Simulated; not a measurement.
# GePH+ (quartet): correlated methods under varied settings

What do other methods and options give for GePH+ (quartet) at this geometry, and how long do they take?

Program: an electronic-structure code, Gaussian basis. Level of theory: the settings change from run to run. These are calculated values, not measurements.

17 further runs of the same task are left out: 4 that didn't finish, 13 set aside as unsound or not needed.

## Step 1: The system

The geometry is a PBE0/def2-TZVP stationary point (not a proven minimum) of the parent state, kept for this charge and spin. No spin-orbit coupling is included. The filled d shell of Ge may be among the frozen orbitals whatever the setting's name suggests; the logs give the count.

3 atoms, charge 1, spin multiplicity 4.

Atoms are counted from 1 here; the program's logs count them from 0.

Bond lengths: Ge1–P2 2.321 Å, Ge1–H3 1.598 Å. Angles: P2–Ge1–H3 92.4°.

## Step 2: BCCD(T)/cc-pVDZ

Input file in.yaml:

```yaml
crystal:
  periodic: [false, false, false]
  atoms:
    - {symbol: Ge, position_ang: [0.000000, -0.031660, 0.685831]}
    - {symbol: P, position_ang: [0.000000, 0.023387, -1.634127]}
    - {symbol: H, position_ang: [0.000000, 1.562951, 0.790027]}
basis:
  gaussian: {orbitals: cc-pVDZ}
total_charge: 1
magnetization: {spin_polarized: true, initial_magnetization: 3}
hamiltonian: {xc: {name: PBE0}, pseudopotentials: {relativity: scalar}}
correlation: {method: bccd_t, electrons: outside_noble_gas, diis_vectors: 2}
output: {forces: true}
```

Command:

```sh
$ dft run in.yaml --threads 1 --pin off --events-out ev --progress --plain --max-ram 2393MiB
```

Standard output, cut to the lines that bear on the results:

```text
Functional definition: PBE0
  name "PBE0"
  cite "Adamo & Barone, J. Chem. Phys. 110, 6158 (1999) doi:10.1063/1.478522"
  cite "Perdew, Burke & Ernzerhof, Phys. Rev. Lett. 77, 3865 (1996) doi:10.1103/PhysRevLett.77.3865"
  parent pbe
[...]
565 factors; integrals over basis functions are off by at most 1.1e-3 eV
[...]
mean field -66286.10818071 eV, -2435.9695453033 hartree, gradient 1.1e-6 eV, S^2 3.759030; 0 other end points of the search recorded, 0 dependent functions left out
19 core orbitals not correlated: weight in the atoms' cores, before any rotation towards them, 0.999 or more for the frozen orbitals, at most 0.000 for the correlated occupied ones
reference -66236.47062552 eV, -2434.1453987956 hartree; 6, 3 occupied and 25, 28 virtual orbitals, 565 factors
second order -3.84496869 eV of doubles, -0.18091580 eV of singles
cycle   1  -4.57079035 eV  change   -5.5e-1 eV  update   6.8e-2
[...]
cycle  26  -4.81685487 eV  change    2.7e-8 eV  update   4.1e-7
perturbative correction -0.15617063 eV, -0.0057391650 hartree
[...]
Total energy: -66241.44365103 eV, -2434.3281541121 hartree
Relativity: scalar
Atom 0 at     0.000000    -0.031660     0.685831 Å, force     0.000000     0.495539     0.931263 eV/Å
Atom 1 at     0.000000     0.023387    -1.634127 Å, force    -0.000000    -0.215498    -1.270341 eV/Å
Atom 2 at     0.000000     1.562951     0.790027 Å, force    -0.000000    -0.280041     0.339077 eV/Å
Dipole moment:    -0.000000    -0.016125    -0.096251 e Å
```

It took 7 s on 1 thread of Arm Neoverse V2, shared host.

From the report: ⟨S²⟩ of the determinant 3.759 (pure quartet: 3.75); correlation -4.9730 eV; largest double amplitude 0.06.

## Step 3: CASSCF(9,7)/cc-pVDZ

Input file in.yaml:

```yaml
crystal:
  periodic: [false, false, false]
  atoms:
    - {symbol: Ge, position_ang: [0.000000, -0.031660, 0.685831]}
    - {symbol: P, position_ang: [0.000000, 0.023387, -1.634127]}
    - {symbol: H, position_ang: [0.000000, 1.562951, 0.790027]}
basis:
  gaussian: {orbitals: cc-pVDZ}
total_charge: 1
magnetization: {spin_polarized: false, initial_magnetization: 3}
correlation: {active_space: {window: {electrons: 9, orbitals: 7}, states: [{multiplicity: 4, weights: [1, 1, 0.5]}, {multiplicity: 6, weights: [1]}], root: 2}}
output: {forces: true}
```

Same command.

Standard output, cut to the lines that bear on the results:

```text
Functional definition: HF
  name "HF"
  cite "Fock, Z. Phys. 61, 126 (1930) doi:10.1007/BF01340294"
  parent pbe
[...]
974 factors; integrals over basis functions are off by at most 1.9e-7 eV
[...]
mean field -65751.07981252 eV, -2416.3076154273 hartree, gradient 2.9e-6 eV, S^2 3.750000; 8 other end points of the search recorded, 0 dependent functions left out
reference -65751.07981252 eV, -2416.3076154273 hartree; 25, 22 occupied and 25, 28 virtual orbitals, 974 factors
state -65751.48264964 eV, -2416.3224194184 hartree
state -65749.97276188 eV, -2416.2669320669 hartree
state -65749.37151277 eV, -2416.2448365698 hartree
state -65749.02143722 eV, -2416.2319715305 hartree
[...]
Total energy: -65749.37151277 eV, -2416.2448365698 hartree
Atom 0 at     0.000000    -0.031660     0.685831 Å, force     0.000000     0.594124     0.713673 eV/Å
Atom 1 at     0.000000     0.023387    -1.634127 Å, force    -0.000000    -0.152207    -0.938641 eV/Å
Atom 2 at     0.000000     1.562951     0.790027 Å, force     0.000000    -0.441917     0.224968 eV/Å
Dipole moment:    -0.000000     0.090248    -0.289139 e Å
```

Run time: 6.5 s. Hardware: 1 thread of Arm Neoverse V2, shared host.

From the report: 245 determinants; active occupations (of the averaged states) 2.00, 1.99, 1.41, 1.09, 1.05, 0.92, 0.54.

## Step 4: CCSD(T) on ROHF/cc-pVDZ

in.yaml, as its differences from that of step 3:

```diff
@@ -10,3 +10,2 @@
 magnetization: {spin_polarized: false, initial_magnetization: 3}
-correlation: {active_space: {window: {electrons: 9, orbitals: 7}, states: [{multiplicity: 4, weights: [1, 1, 0.5]}, {multiplicity: 6, weights: [1]}], root: 2}}
-output: {forces: true}
+correlation: {method: ccsd_t, electrons: outside_noble_gas, diis_vectors: 2}
```

Same command.

Standard output, cut to the lines that bear on the results:

```text
Functional definition: HF
  name "HF"
  cite "Fock, Z. Phys. 61, 126 (1930) doi:10.1007/BF01340294"
  parent pbe
[...]
564 factors; integrals over basis functions are off by at most 1.1e-3 eV
[...]
mean field -65751.07970663 eV, -2416.3076115360 hartree, gradient 1.6e-6 eV, S^2 3.750000; 9 other end points of the search recorded, 0 dependent functions left out
[...]
determinant -65751.07970663 eV, -2416.3076115360 hartree, with singles and doubles -65755.83284201 eV, -2416.4822860395 hartree
determinant -65748.78165475 eV, -2416.2231596872 hartree, with singles and doubles -65753.60260804 eV, -2416.4003264529 hartree
determinant -65748.51945535 eV, -2416.2135240368 hartree, with singles and doubles -65753.72666198 eV, -2416.4048853509 hartree
19 core orbitals not correlated: weight in the atoms' cores, before any rotation towards them, 1.000 or more for the frozen orbitals, at most 0.000 for the correlated occupied ones
reference -65751.07970663 eV, -2416.3076115360 hartree; 6, 3 occupied and 25, 28 virtual orbitals, 564 factors
second order -3.70522178 eV of doubles, -0.10878890 eV of singles
cycle   1  -4.75289718 eV  change    2.4e-4 eV  update   2.1e-3
[...]
cycle  12  -4.75353378 eV  change    3.2e-6 eV  update   6.9e-6
perturbative correction -0.15185051 eV, -0.0055804032 hartree
Total energy: -65755.98509091 eV, -2416.4878810835 hartree
```

Run time: 9.5 s. Hardware: 1 thread of Arm Neoverse V2, shared host.

From the report: correlation -4.9054 eV; T1 0.032; largest double amplitude 0.07.

## Step 5: MP2 on ROHF/cc-pVDZ

in.yaml, as its differences from that of step 4:

```diff
@@ -10,2 +10,2 @@
 magnetization: {spin_polarized: false, initial_magnetization: 3}
-correlation: {method: ccsd_t, electrons: outside_noble_gas, diis_vectors: 2}
+correlation: {method: mp2, electrons: all}
```

Launched as before.

Standard output:

```text
Functional definition: HF
  name "HF"
  cite "Fock, Z. Phys. 61, 126 (1930) doi:10.1007/BF01340294"
  parent pbe
  exchange = exact_x
  correlation = 0
564 factors; integrals over basis functions are off by at most 1.1e-3 eV
mean field evaluation 1: about -65750.3076 eV, gradient 8.0e0 eV
mean field evaluation 2: about -65750.3113 eV, gradient 8.0e0 eV
mean field evaluation 4: about -65751.0314 eV, gradient 2.0e0 eV
mean field evaluation 8: about -65751.0795 eV, gradient 6.4e-2 eV
mean field evaluation 16: about -65746.4420 eV, gradient 1.5e1 eV
mean field evaluation 32: about -65748.7817 eV, gradient 1.4e-6 eV
mean field evaluation 64: about -65748.5194 eV, gradient 2.2e-2 eV
mean field -65751.07970663 eV, -2416.3076115360 hartree, gradient 1.6e-6 eV, S^2 3.750000; 8 other end points of the search recorded, 0 dependent functions left out
mean field evaluation 96: about -65750.2131 eV, gradient 4.5e0 eV
reference -65751.07970663 eV, -2416.3076115360 hartree; 25, 22 occupied and 25, 28 virtual orbitals, 564 factors
second order -4.59787961 eV of doubles, -0.11125293 eV of singles
Total energy: -65755.78883916 eV, -2416.4806689646 hartree
```

Wall time 3.4 s (1 thread of Arm Neoverse V2, shared host).

## Step 6: CCSD(T)/cc-pVDZ

in.yaml, as its differences from that of step 5:

```diff
@@ -9,3 +9,5 @@
 total_charge: 1
-magnetization: {spin_polarized: false, initial_magnetization: 3}
-correlation: {method: mp2, electrons: all}
+magnetization: {spin_polarized: true, initial_magnetization: 3}
+hamiltonian: {xc: {name: r2SCAN}, pseudopotentials: {relativity: none}}
+correlation: {method: ccsd_t, electrons: valence, diis_vectors: 4}
+accuracy: high
```

The command is unchanged.

Standard output, cut to the lines that bear on the results:

```text
Functional definition: r2SCAN
  name "r2SCAN"
  cite "Furness, Kaplan, Ning, Perdew & Sun, J. Phys. Chem. Lett. 11, 8208 (2020) doi:10.1021/acs.jpclett.0c02405"
  cite "Furness, Kaplan, Ning, Perdew & Sun, J. Phys. Chem. Lett. 11, 9248 (2020) doi:10.1021/acs.jpclett.0c03077"
  parent r2scan
[...]
1003 factors; integrals over basis functions are off by at most 4.4e-9 eV
[...]
mean field -65810.05468674 eV, -2418.4749020805 hartree, gradient 5.7e-8 eV, S^2 3.759718; 0 other end points of the search recorded, 0 dependent functions left out
14 core orbitals not correlated: weight in the atoms' cores, before any rotation towards them, 1.000 or more for the frozen orbitals, at most 0.000 for the correlated occupied ones
reference -65750.69802051 eV, -2416.2935848298 hartree; 11, 8 occupied and 25, 28 virtual orbitals, 1003 factors
second order -4.46928882 eV of doubles, -0.40739830 eV of singles
cycle   1  -5.25011314 eV  change   -3.8e-1 eV  update   7.2e-2
[...]
cycle  28  -5.53046976 eV  change   -1.1e-9 eV  update   2.4e-9
perturbative correction -0.20923687 eV, -0.0076893131 hartree
Total energy: -65756.43772713 eV, -2416.5045151578 hartree
```

Run time: 14 s. Hardware: 1 thread of Arm Neoverse V2, shared host.

From the report: ⟨S²⟩ of the determinant 3.760 (pure quartet: 3.75); correlation -5.7397 eV; T1 0.020; largest double amplitude 0.07. The orbitals are Kohn-Sham ones, so correlation energy and T1 don't compare with those on Hartree-Fock orbitals.

## Step 7: BCCD(T) on UHF/cc-pVDZ

in.yaml, as its differences from that of step 6:

```diff
@@ -10,4 +10,3 @@
 magnetization: {spin_polarized: true, initial_magnetization: 3}
-hamiltonian: {xc: {name: r2SCAN}, pseudopotentials: {relativity: none}}
-correlation: {method: ccsd_t, electrons: valence, diis_vectors: 4}
+correlation: {method: bccd_t, electrons: outside_noble_gas}
 accuracy: high
```

The command is unchanged.

Standard output, cut to the lines that bear on the results:

```text
Functional definition: HF
  name "HF"
  cite "Fock, Z. Phys. 61, 126 (1930) doi:10.1007/BF01340294"
  parent pbe
[...]
1003 factors; integrals over basis functions are off by at most 4.4e-9 eV
[...]
mean field -65751.30986287 eV, -2416.3160696218 hartree, gradient 2.0e-8 eV, S^2 3.794918; 10 other end points of the search recorded, 0 dependent functions left out
determinant -65751.30986287 eV, -2416.3160696218 hartree, with singles and doubles -65755.84122087 eV, -2416.4825939569 hartree
determinant -65749.29295798 eV, -2416.2419497342 hartree, with singles and doubles -65753.94777966 eV, -2416.4130112759 hartree
determinant -65749.24813194 eV, -2416.2403024077 hartree, with singles and doubles -65753.71312292 eV, -2416.4043877998 hartree
determinant -65749.12715114 eV, -2416.2358564454 hartree, with singles and doubles -65753.63843885 eV, -2416.4016432107 hartree
determinant -65748.88268717 eV, -2416.2268725602 hartree, with singles and doubles -65753.69770403 eV, -2416.4038211662 hartree
determinant -65748.85707834 eV, -2416.2259314529 hartree, with singles and doubles -65753.73900310 eV, -2416.4053388788 hartree
determinant -65748.49808525 eV, -2416.2127387004 hartree, with singles and doubles -65752.47607566 eV, -2416.3589271513 hartree
19 core orbitals not correlated: weight in the atoms' cores, before any rotation towards them, 1.000 or more for the frozen orbitals, at most 0.000 for the correlated occupied ones
reference -65751.30986287 eV, -2416.3160696218 hartree; 6, 3 occupied and 25, 28 virtual orbitals, 1003 factors
second order -3.54324741 eV of doubles, -0.00000000 eV of singles
cycle   1  -4.52444556 eV  change    6.9e-3 eV  update   8.1e-3
[...]
cycle  26  -4.52058771 eV  change  -1.4e-10 eV  update  6.3e-10
perturbative correction -0.15814583 eV, -0.0058117522 hartree
Total energy: -65755.98859641 eV, -2416.4880099082 hartree
```

Run time: 8 s. Hardware: 1 thread of Arm Neoverse V2, shared host.

From the report: ⟨S²⟩ of the determinant 3.795 (pure quartet: 3.75); correlation -4.6787 eV; largest double amplitude 0.07.

## Step 8: MP2 on UHF/cc-pVDZ

in.yaml, as its differences from that of step 7:

```diff
@@ -10,3 +10,3 @@
 magnetization: {spin_polarized: true, initial_magnetization: 3}
-correlation: {method: bccd_t, electrons: outside_noble_gas}
-accuracy: high
+hamiltonian: {pseudopotentials: {relativity: scalar}}
+correlation: {method: mp2, electrons: outside_noble_gas}
```

The command is unchanged.

Standard output:

```text
Functional definition: HF
  name "HF"
  cite "Fock, Z. Phys. 61, 126 (1930) doi:10.1007/BF01340294"
  parent pbe
  exchange = exact_x
  correlation = 0
565 factors; integrals over basis functions are off by at most 1.1e-3 eV
mean field evaluation 1: about -66235.9876 eV, gradient 7.6e0 eV
mean field evaluation 2: about -66235.9908 eV, gradient 7.6e0 eV
mean field evaluation 4: about -66236.8454 eV, gradient 1.5e0 eV
mean field evaluation 8: about -66236.9281 eV, gradient 2.9e-2 eV
mean field evaluation 16: about -66236.9276 eV, gradient 1.3e-1 eV
mean field -66236.92813644 eV, -2434.1622120117 hartree, gradient 2.3e-6 eV, S^2 3.794681; 4 other end points of the search recorded, 0 dependent functions left out
19 core orbitals not correlated: weight in the atoms' cores, before any rotation towards them, 0.999 or more for the frozen orbitals, at most 0.000 for the correlated occupied ones
reference -66236.92813644 eV, -2434.1622120117 hartree; 6, 3 occupied and 25, 28 virtual orbitals, 565 factors
second order -3.54482760 eV of doubles, -0.00000000 eV of singles
Total energy: -66240.47296404 eV, -2434.2924820231 hartree
Relativity: scalar
```

Wall time 1.2 s (1 thread of Arm Neoverse V2, shared host).

From the report: ⟨S²⟩ of the determinant 3.795 (pure quartet: 3.75).

## Step 9: CASSCF(7,5)/6-31G

Input file in.yaml:

```yaml
crystal:
  periodic: [false, false, false]
  atoms:
    - {symbol: Ge, position_ang: [0.000000, -0.031660, 0.685831]}
    - {symbol: P, position_ang: [0.000000, 0.023387, -1.634127]}
    - {symbol: H, position_ang: [0.000000, 1.562951, 0.790027]}
basis:
  gaussian: {orbitals: 6-31G, point_charges: [{charge: 1.00, position_ang: [3.231, -0.519, -0.456]}]}
total_charge: 1
magnetization: {spin_polarized: false, initial_magnetization: 3}
correlation: {active_space: {window: {electrons: 7, orbitals: 5}}}
output: {forces: true}
```

Same command.

Standard output, cut to the lines that bear on the results:

```text
Functional definition: HF
  name "HF"
  cite "Fock, Z. Phys. 61, 126 (1930) doi:10.1007/BF01340294"
  parent pbe
[...]
422 factors; integrals over basis functions are off by at most 4.1e-4 eV
[...]
mean field -65737.59409904 eV, -2415.8120245980 hartree, gradient 2.7e-6 eV, S^2 3.750000; 6 other end points of the search recorded, 0 dependent functions left out
reference -65737.59409904 eV, -2415.8120245980 hartree; 25, 22 occupied and 19, 22 virtual orbitals, 422 factors
state -65737.60187283 eV, -2415.8123102794 hartree
[...]
Total energy: -65737.60187283 eV, -2415.8123102794 hartree
Atom 0 at     0.000000    -0.031660     0.685831 Å, force    -0.468109     0.603206     3.194317 eV/Å
Atom 1 at     0.000000     0.023387    -1.634127 Å, force    -0.302306     0.079924    -3.165431 eV/Å
Atom 2 at     0.000000     1.562951     0.790027 Å, force    -0.213604    -0.424135     0.108689 eV/Å
Dipole moment:    -0.312533     0.121166    -0.110123 e Å
```

Wall time 4.5 s (1 thread of Arm Neoverse V2, shared host).

From the report: 10 determinants; active occupations 2.00, 2.00, 1.00, 1.00, 1.00.

## Step 10: MP2 on ROHF/cc-pVDZ

Input file in.yaml:

```yaml
crystal:
  periodic: [false, false, false]
  atoms:
    - {symbol: Ge, position_ang: [0.000000, -0.031660, 0.685831]}
    - {symbol: P, position_ang: [0.000000, 0.023387, -1.634127]}
    - {symbol: H, position_ang: [0.000000, 1.562951, 0.790027]}
basis:
  gaussian: {orbitals: cc-pVDZ}
total_charge: 1
magnetization: {spin_polarized: false, initial_magnetization: 3}
correlation: {method: mp2, electrons: outside_noble_gas}
accuracy: high
```

Same command.

Standard output, cut to the lines that bear on the results:

```text
Functional definition: HF
  name "HF"
  cite "Fock, Z. Phys. 61, 126 (1930) doi:10.1007/BF01340294"
  parent pbe
[...]
1003 factors; integrals over basis functions are off by at most 4.4e-9 eV
[...]
mean field -65751.07981267 eV, -2416.3076154331 hartree, gradient 3.4e-8 eV, S^2 3.750000; 8 other end points of the search recorded, 0 dependent functions left out
[...]
19 core orbitals not correlated: weight in the atoms' cores, before any rotation towards them, 1.000 or more for the frozen orbitals, at most 0.000 for the correlated occupied ones
reference -65751.07981267 eV, -2416.3076154331 hartree; 6, 3 occupied and 25, 28 virtual orbitals, 1003 factors
second order -3.70523649 eV of doubles, -0.10878713 eV of singles
Total energy: -65754.89383630 eV, -2416.4477782161 hartree
```

Run time: 4.4 s. Hardware: 1 thread of Arm Neoverse V2, shared host.

## Step 11: All runs side by side

Where basis and cores are those of an earlier UCCSDT(Q)/cc-pVDZ run (-65756.0368 eV), and the state is the same kind, the miss against it is given.

| level | correlated | functions | energy (eV) | from UCCSDT(Q) (meV) | time |
| --- | --- | --- | --- | --- | --- |
| BCCD(T)/cc-pVDZ (on PBE0 orbitals, relativity set) | outside noble gas | 50 | -66241.4437 |  | 7 s |
| CASSCF(9,7)/cc-pVDZ (excited root 2 of an average) |  | 50 | -65749.3715 |  | 6.5 s |
| CCSD(T) on ROHF/cc-pVDZ | outside noble gas | 50 | -65755.9851 | 51.7 | 9.5 s |
| MP2 on ROHF/cc-pVDZ | all | 50 | -65755.7888 |  | 3.4 s |
| CCSD(T)/cc-pVDZ (on r2SCAN orbitals) | valence | 50 | -65756.4377 |  | 14 s |
| BCCD(T) on UHF/cc-pVDZ | outside noble gas | 50 | -65755.9886 | 48.2 | 8 s |
| MP2 on UHF/cc-pVDZ (relativity set) | outside noble gas | 50 | -66240.4730 |  | 1.2 s |
| CASSCF(7,5)/6-31G (beside a point charge) |  | 44 | -65737.6019 |  | 4.5 s |
| MP2 on ROHF/cc-pVDZ | outside noble gas | 50 | -65754.8938 | 1143.0 | 4.4 s |

## Step 12: Outcome

| quantity | value |
| --- | --- |
| runs | 9 |
| quickest | MP2 on UHF/cc-pVDZ (relativity set), 1.2 s |
| slowest | CCSD(T)/cc-pVDZ (on r2SCAN orbitals), 14 s |

In words: Total energies in different bases, with other cores or another treatment of relativity can't be set against each other. CCSD(T)/cc-pVDZ (on r2SCAN orbitals) took 12 times as long as MP2 on UHF/cc-pVDZ (relativity set); the jobs differ in more than the method. Among the correlated runs with a miss given, it spans +48 to +1143 meV.
